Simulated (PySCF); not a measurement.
# RaI: basis, grid and Hamiltonian

Which parts of the numerical set-up matter for RaI? Each run edits the base script.

Method: method and basis as typed in the scripts; program: PySCF 2.14.0.

5 further runs of the same task are left out: 2 for a known fault of the program, 3 that didn't finish.

## (1) The starting structure

RaI: 2 atoms, charge 0, spin multiplicity 2.

Bond lengths: Ra1–I2 2.957 Å.

## (2) The run that the others are compared with

The input, input.py:

```python
from pyscf import gto, dft

mol = gto.M(
    atom='Ra 0 0 0; I 0 0 2.957',
    basis='crenbl',
    ecp={'Ra': 'crenbl', 'I': 'crenbl'},
    charge=0,
    spin=1,
    verbose=4,
)
mf = dft.UKS(mol, xc='b3lyp5')
mf.kernel()
mf.mulliken_pop()
mf.dip_moment()
print('orbital energies (hartree):', [e[max(0, n-3):n+3].round(4) for e, n in zip(mf.mo_energy, mol.nelec)])
```

The run is started by

```bash
$ OMP_NUM_THREADS=1 python input.py
```

Its log is not repeated here.

It gives: E(SCF) = -135.509181 Eh, 13 cycles, ⟨S²⟩ = 0.750, μ = 5.33 D.

The bond length is a typed value, not an optimised one.

## (3) Cartesian functions on

Run 1 changes Cartesian functions: off → on.

input.py: that of step 2 with these lines changed.

```diff
@@ -8,2 +8,3 @@
     spin=1,
+    cart=True,
     verbose=4,
```

The run is started by

```bash
$ OMP_NUM_THREADS=1 python input.py
```

What it wrote:

```text
PySCF version 2.14.0

[INPUT] verbose = 4
[INPUT] num. atoms = 2
[INPUT] num. electrons = 27
[INPUT] charge = 0
[INPUT] spin (= nelec alpha-beta = 2S) = 1
[INPUT] symmetry False subgroup None
[INPUT] Mole.unit = angstrom
[INPUT] Cartesian GTO integrals (6d 10f)
[INPUT] Symbol           X                Y                Z      unit          X                Y                Z       unit  Magmom
[INPUT]  1 Ra     0.000000000000   0.000000000000   0.000000000000 AA    0.000000000000   0.000000000000   0.000000000000 Bohr   0.0
[INPUT]  2 I      0.000000000000   0.000000000000   2.957000000000 AA    0.000000000000   0.000000000000   5.587920150339 Bohr   0.0

nuclear repulsion = 30.4227682977342
number of shells = 24
number of NR pGTOs = 80
number of NR cGTOs = 80
basis = crenbl
ecp = {'Ra': 'crenbl', 'I': 'crenbl'}

******** <class 'pyscf.dft.uks.UKS'> ********
method = UKS
initial guess = minao
damping factor = 0
level_shift factor = 0
DIIS = <class 'pyscf.scf.diis.CDIIS'>
diis_start_cycle = 1
diis_space = 8
diis_damp = 0
SCF conv_tol = 1e-09
SCF conv_tol_grad = None
SCF max_cycles = 50
direct_scf = True
direct_scf_tol = 1e-13
number electrons alpha = 14  beta = 13
XC library pyscf.dft.libxc version 7.0.0
    S. Lehtola, C. Steigemann, M. J.T. Oliveira, and M. A.L. Marques.,  SoftwareX 7, 1–5 (2018)
XC functionals = b3lyp5
    P. A. M. Dirac.,  Math. Proc. Cambridge Philos. Soc. 26, 376 (1930)
    F. Bloch.,  Z. Phys. 57, 545 (1929)
    A. D. Becke.,  Phys. Rev. A 38, 3098 (1988)
    C. Lee, W. Yang, and R. G. Parr.,  Phys. Rev. B 37, 785 (1988)
    B. Miehlich, A. Savin, H. Stoll, and H. Preuss.,  Chem. Phys. Lett. 157, 200 (1989)
    S. H. Vosko, L. Wilk, and M. Nusair.,  Can. J. Phys. 58, 1200 (1980)
radial grids:
    Treutler-Ahlrichs [JCP 102, 346 (1995); DOI:10.1063/1.469408] (M4) radial grids

becke partition: Becke, JCP 88, 2547 (1988); DOI:10.1063/1.454033
pruning grids: <function nwchem_prune>
grids dens level: 3
symmetrized grids: False
atomic radii adjust function: <function treutler_atomic_radii_adjust>
small_rho_cutoff = 0
Set gradient conv threshold to 3.16228e-05
tot grids = 46936
init E= -116.603964575451

WARN: 1 small eigenvectors of overlap matrix removed because of linear dependency between AOs.

[... the frontier-level lines of each cycle are left out ...]

cycle= 1 E= -134.6024998548  delta_E=  -18  |g|= 1.69  |ddm|= 6.78e+04
cycle= 2 E= -129.733238470477  delta_E= 4.87  |g|= 1.73  |ddm|=  5.9
cycle= 3 E= -134.667365685976  delta_E= -4.93  |g|= 0.915  |ddm|= 18.1
cycle= 4 E= -135.37203272085  delta_E= -0.705  |g|= 0.355  |ddm|= 18.6
cycle= 5 E= -135.528982744768  delta_E= -0.157  |g|= 0.0356  |ddm|= 3.37
cycle= 6 E= -135.531565295619  delta_E= -0.00258  |g|= 0.0139  |ddm|= 1.04
cycle= 7 E= -135.531911213005  delta_E= -0.000346  |g|= 0.00606  |ddm|= 0.246
cycle= 8 E= -135.53199350965  delta_E= -8.23e-05  |g|= 0.0021  |ddm|= 0.0989
cycle= 9 E= -135.532002704561  delta_E= -9.19e-06  |g|= 0.000658  |ddm|= 0.0236
cycle= 10 E= -135.532003197302  delta_E= -4.93e-07  |g|= 0.000124  |ddm|= 0.00543
cycle= 11 E= -135.532003213408  delta_E= -1.61e-08  |g|= 2.9e-05  |ddm|= 0.00235
cycle= 12 E= -135.532003215185  delta_E= -1.78e-09  |g|= 7.74e-06  |ddm|= 0.000901
cycle= 13 E= -135.532003215301  delta_E= -1.16e-10  |g|= 8.23e-07  |ddm|= 0.00011
Extra cycle  E= -135.532003215301  delta_E= -7.39e-13  |g|= 4.95e-07  |ddm|= 1.54e-05
converged SCF energy = -135.532003215301  <S^2> = 0.75025617  2S+1 = 2.0002562
 ** Mulliken pop       alpha | beta **
pop of  0 Ra 6s       -1.30054 | -1.18821
pop of  0 Ra 7s        1.88732 | 1.76339
pop of  0 Ra 8s        0.53861 | 0.56757
pop of  0 Ra 9s        0.42996 | 0.48737
pop of  0 Ra 10s        1.25133 | 0.06738
pop of  0 Ra 6px      -0.11407 | -0.11588
pop of  0 Ra 6py      -0.11407 | -0.11588
pop of  0 Ra 6pz      -0.11948 | -0.11714
pop of  0 Ra 7px       0.68730 | 0.69864
pop of  0 Ra 7py       0.68730 | 0.69864
pop of  0 Ra 7pz       0.71049 | 0.69818
pop of  0 Ra 8px       0.41587 | 0.40930
pop of  0 Ra 8py       0.41587 | 0.40930
pop of  0 Ra 8pz       0.41248 | 0.41822
pop of  0 Ra 9px       0.02453 | 0.02026
pop of  0 Ra 9py       0.02453 | 0.02026
pop of  0 Ra 9pz       0.02282 | -0.00952
pop of  0 Ra 10px       0.00283 | 0.00330
pop of  0 Ra 10py       0.00283 | 0.00330
pop of  0 Ra 10pz       0.00892 | 0.00266
pop of  0 Ra 6dxx     -0.01619 | -0.01595
pop of  0 Ra 6dxy      0.00000 | 0.00000
pop of  0 Ra 6dxz     -0.00007 | -0.00007
pop of  0 Ra 6dyy     -0.01619 | -0.01595
pop of  0 Ra 6dyz     -0.00007 | -0.00007
pop of  0 Ra 6dzz     -0.01665 | -0.01512
pop of  0 Ra 7dxx     -0.15354 | -0.16063
pop of  0 Ra 7dxy     -0.00000 | -0.00000
pop of  0 Ra 7dxz      0.00164 | 0.00164
pop of  0 Ra 7dyy     -0.15354 | -0.16063
pop of  0 Ra 7dyz      0.00164 | 0.00164
pop of  0 Ra 7dzz     -0.15862 | -0.14734
pop of  0 Ra 8dxx      0.05436 | -0.05340
pop of  0 Ra 8dxy      0.00000 | 0.00000
pop of  0 Ra 8dxz      0.03517 | 0.03366
pop of  0 Ra 8dyy      0.05436 | -0.05340
pop of  0 Ra 8dyz      0.03517 | 0.03366
pop of  0 Ra 8dzz      0.05616 | 0.07133
pop of  0 Ra 9dxx     -0.12267 | -0.00440
pop of  0 Ra 9dxy      0.00000 | 0.00000
pop of  0 Ra 9dxz      0.02743 | 0.02726
pop of  0 Ra 9dyy     -0.12267 | -0.00440
pop of  0 Ra 9dyz      0.02743 | 0.02726
pop of  0 Ra 9dzz     -0.13989 | -0.00673
pop of  1  I 5s       -0.59770 | -0.59632
pop of  1  I 6s        0.74305 | 0.74178
pop of  1  I 7s        0.56364 | 0.56968
pop of  1  I 5px      -0.04731 | -0.04734
pop of  1  I 5py      -0.04731 | -0.04734
pop of  1  I 5pz      -0.05043 | -0.04831
pop of  1  I 6px       0.41416 | 0.41427
pop of  1  I 6py       0.41416 | 0.41427
pop of  1  I 6pz       0.43939 | 0.42240
pop of  1  I 7px       0.55185 | 0.55432
pop of  1  I 7py       0.55185 | 0.55432
pop of  1  I 7pz       0.48556 | 0.48103
pop of  1  I 4dxx      0.15817 | 0.15815
pop of  1  I 4dxy      0.23532 | 0.23533
pop of  1  I 4dxz      0.23509 | 0.23513
pop of  1  I 4dyy      0.15817 | 0.15815
pop of  1  I 4dyz      0.23509 | 0.23513
pop of  1  I 4dzz      0.15765 | 0.15772
pop of  1  I 5dxx      0.16992 | 0.17001
pop of  1  I 5dxy      0.26684 | 0.26687
pop of  1  I 5dxz      0.26675 | 0.26682
pop of  1  I 5dyy      0.16992 | 0.17001
pop of  1  I 5dyz      0.26675 | 0.26682
pop of  1  I 5dzz      0.17072 | 0.17079
pop of  1  I 6dxx      0.29425 | 0.29396
pop of  1  I 6dxy      0.41955 | 0.41952
pop of  1  I 6dxz      0.41916 | 0.41915
pop of  1  I 6dyy      0.29425 | 0.29396
pop of  1  I 6dyz      0.41916 | 0.41915
pop of  1  I 6dzz      0.29001 | 0.29029
pop of  1  I 7dxx      0.14353 | 0.14307
pop of  1  I 7dxy      0.07829 | 0.07828
pop of  1  I 7dxz      0.07967 | 0.07955
pop of  1  I 7dyy      0.14353 | 0.14307
pop of  1  I 7dyz      0.07967 | 0.07955
pop of  1  I 7dzz      0.15957 | 0.15729
In total            14.00000 | 13.00000
 ** Mulliken atomic charges   ( Nelec_alpha | Nelec_beta ) **
charge of  0Ra =      0.45248  (     5.26805      4.27947 )
charge of  1I =     -0.45248  (     8.73195      8.72053 )
Dipole moment(X, Y, Z, Debye):  0.00000,  0.00000, -5.69547
orbital energies (hartree): [array([-0.2349, -0.2349, -0.1307, -0.0382, -0.0382, -0.0348]), array([-0.2422, -0.2346, -0.2346, -0.0838, -0.0278, -0.026 ])]
```

Run time: 7.2 s. Hardware: 1 thread of Arm Neoverse V1, shared host.

This run: E(SCF) = -135.532003 Eh (-0.6210 eV from the base), 13 cycles, ⟨S²⟩ = 0.750, μ = 5.70 D.

## (4) Integration grid (20, 50)

Run 2 changes integration grid: default → (20, 50).

input.py: that of step 2 with these lines changed.

```diff
@@ -11,2 +11,3 @@
 mf = dft.UKS(mol, xc='b3lyp5')
+mf.grids.atom_grid = (20, 50)
 mf.kernel()
```

The run is started by

```bash
$ OMP_NUM_THREADS=1 python input.py
```

What it wrote:

```text
[... 15 set-up lines left out, the same as in an earlier log ...]
number of NR pGTOs = 72
number of NR cGTOs = 72
[... 35 set-up lines left out, the same as in an earlier log ...]
User specified grid scheme (20, 50)
[... 2 set-up lines left out, the same as in an earlier log ...]
tot grids = 2504
init E= -113.220242062148
[... the frontier-level lines of each cycle are left out ...]

cycle= 1 E= -134.499167865197  delta_E= -21.3  |g|= 1.75  |ddm|= 26.4
cycle= 2 E= -129.5530664328  delta_E= 4.95  |g|= 1.77  |ddm|= 25.1
cycle= 3 E= -134.663123619324  delta_E= -5.11  |g|= 0.919  |ddm|= 24.2
cycle= 4 E= -135.336686394659  delta_E= -0.674  |g|= 0.367  |ddm|= 11.4
cycle= 5 E= -135.506438062001  delta_E= -0.17  |g|= 0.0352  |ddm|= 7.52
cycle= 6 E= -135.509141450029  delta_E= -0.0027  |g|= 0.0168  |ddm|= 1.27
cycle= 7 E= -135.50944847421  delta_E= -0.000307  |g|= 0.00988  |ddm|= 0.243
cycle= 8 E= -135.509590949262  delta_E= -0.000142  |g|= 0.00345  |ddm|= 0.189
cycle= 9 E= -135.509616940688  delta_E= -2.6e-05  |g|= 0.000522  |ddm|= 0.0607
cycle= 10 E= -135.509617721922  delta_E= -7.81e-07  |g|= 0.000115  |ddm|= 0.0119
cycle= 11 E= -135.509617754473  delta_E= -3.26e-08  |g|= 2.49e-05  |ddm|= 0.00252
cycle= 12 E= -135.509617756219  delta_E= -1.75e-09  |g|= 6.63e-06  |ddm|= 0.00121
cycle= 13 E= -135.509617756296  delta_E= -7.7e-11  |g|= 1.77e-06  |ddm|= 0.000214
Extra cycle  E= -135.509617756299  delta_E= -2.3e-12  |g|= 1.62e-06  |ddm|= 3.34e-05
converged SCF energy = -135.509617756299  <S^2> = 0.75021775  2S+1 = 2.0002177
 ** Mulliken pop       alpha | beta **
pop of  0 Ra 6s       -0.97735 | -0.90809
pop of  0 Ra 7s        1.53838 | 1.45294
pop of  0 Ra 8s        0.23718 | 0.40297
pop of  0 Ra 9s        0.37096 | 0.09149
pop of  0 Ra 10s        0.72088 | 0.00508
pop of  0 Ra 6px      -0.11429 | -0.11608
pop of  0 Ra 6py      -0.11429 | -0.11608
pop of  0 Ra 6pz      -0.11964 | -0.11741
pop of  0 Ra 7px       0.68846 | 0.69975
pop of  0 Ra 7py       0.68846 | 0.69975
pop of  0 Ra 7pz       0.71127 | 0.69967
pop of  0 Ra 8px       0.41572 | 0.40865
pop of  0 Ra 8py       0.41572 | 0.40865
pop of  0 Ra 8pz       0.41217 | 0.41716
pop of  0 Ra 9px       0.02364 | 0.02037
pop of  0 Ra 9py       0.02364 | 0.02037
pop of  0 Ra 9pz       0.02648 | -0.01751
pop of  0 Ra 10px       0.00295 | 0.00321
pop of  0 Ra 10py       0.00295 | 0.00321
pop of  0 Ra 10pz       0.00663 | 0.00099
pop of  0 Ra 6dxy      0.00000 | 0.00000
pop of  0 Ra 6dyz     -0.00008 | -0.00008
pop of  0 Ra 6dz^2    -0.00049 | -0.00031
pop of  0 Ra 6dxz     -0.00008 | -0.00008
pop of  0 Ra 6dx2-y2    0.00000 | 0.00000
pop of  0 Ra 7dxy     -0.00000 | -0.00000
pop of  0 Ra 7dyz      0.00170 | 0.00169
pop of  0 Ra 7dz^2     0.01195 | 0.00802
pop of  0 Ra 7dxz      0.00170 | 0.00169
pop of  0 Ra 7dx2-y2   -0.00000 | -0.00000
pop of  0 Ra 8dxy      0.00000 | 0.00000
pop of  0 Ra 8dyz      0.03607 | 0.03480
pop of  0 Ra 8dz^2     0.13423 | 0.06982
pop of  0 Ra 8dxz      0.03607 | 0.03480
pop of  0 Ra 8dx2-y2    0.00000 | 0.00000
pop of  0 Ra 9dxy      0.00000 | 0.00000
pop of  0 Ra 9dyz      0.02760 | 0.02765
pop of  0 Ra 9dz^2     0.00439 | -0.01229
pop of  0 Ra 9dxz      0.02760 | 0.02765
pop of  0 Ra 9dx2-y2    0.00000 | 0.00000
pop of  1 I 5s       -1.21014 | -1.20114
pop of  1 I 6s        1.60306 | 1.59127
pop of  1 I 7s        0.64463 | 0.64769
pop of  1 I 5px      -0.04745 | -0.04746
pop of  1 I 5py      -0.04745 | -0.04746
pop of  1 I 5pz      -0.05076 | -0.04887
pop of  1 I 6px       0.41559 | 0.41558
pop of  1 I 6py       0.41559 | 0.41558
pop of  1 I 6pz       0.44174 | 0.42630
pop of  1 I 7px       0.54929 | 0.55115
pop of  1 I 7py       0.54929 | 0.55115
pop of  1 I 7pz       0.49264 | 0.49051
pop of  1 I 4dxy      0.23535 | 0.23536
pop of  1 I 4dyz      0.23472 | 0.23475
pop of  1 I 4dz^2     0.23505 | 0.23509
pop of  1 I 4dxz      0.23472 | 0.23475
pop of  1 I 4dx2-y2    0.23509 | 0.23509
pop of  1 I 5dxy      0.26649 | 0.26652
pop of  1 I 5dyz      0.26725 | 0.26731
pop of  1 I 5dz^2     0.26683 | 0.26691
pop of  1 I 5dxz      0.26725 | 0.26731
pop of  1 I 5dx2-y2    0.26664 | 0.26667
pop of  1 I 6dxy      0.41995 | 0.41993
pop of  1 I 6dyz      0.41829 | 0.41828
pop of  1 I 6dz^2     0.41894 | 0.41894
pop of  1 I 6dxz      0.41829 | 0.41828
pop of  1 I 6dx2-y2    0.41927 | 0.41925
pop of  1 I 7dxy      0.07820 | 0.07819
pop of  1 I 7dyz      0.08053 | 0.08042
pop of  1 I 7dz^2     0.08097 | 0.08078
pop of  1 I 7dxz      0.08053 | 0.08042
pop of  1 I 7dx2-y2    0.07900 | 0.07899
In total            14.00000 | 13.00000
 ** Mulliken atomic charges   ( Nelec_alpha | Nelec_beta ) **
charge of  0Ra =      0.50697  (     5.24059      4.25245 )
charge of  1I =     -0.50697  (     8.75941      8.74755 )
Dipole moment(X, Y, Z, Debye):  0.00000,  0.00000, -5.33372
orbital energies (hartree): [array([-0.2393, -0.2393, -0.131 , -0.043 , -0.043 , -0.0386]), array([-0.2474, -0.239 , -0.239 , -0.0875, -0.032 , -0.0307])]
```

Run time: 1.9 s. Hardware: 1 thread of Arm Neoverse V1, shared host.

The integration grid ((20, 50)) was meant as a poor choice; here it moves the energy by under 1 mEh. Result: E(SCF) = -135.509618 Eh (-0.0119 eV from the base), 13 cycles, ⟨S²⟩ = 0.750, μ = 5.33 D.

(Continued in part 2 of 2.)
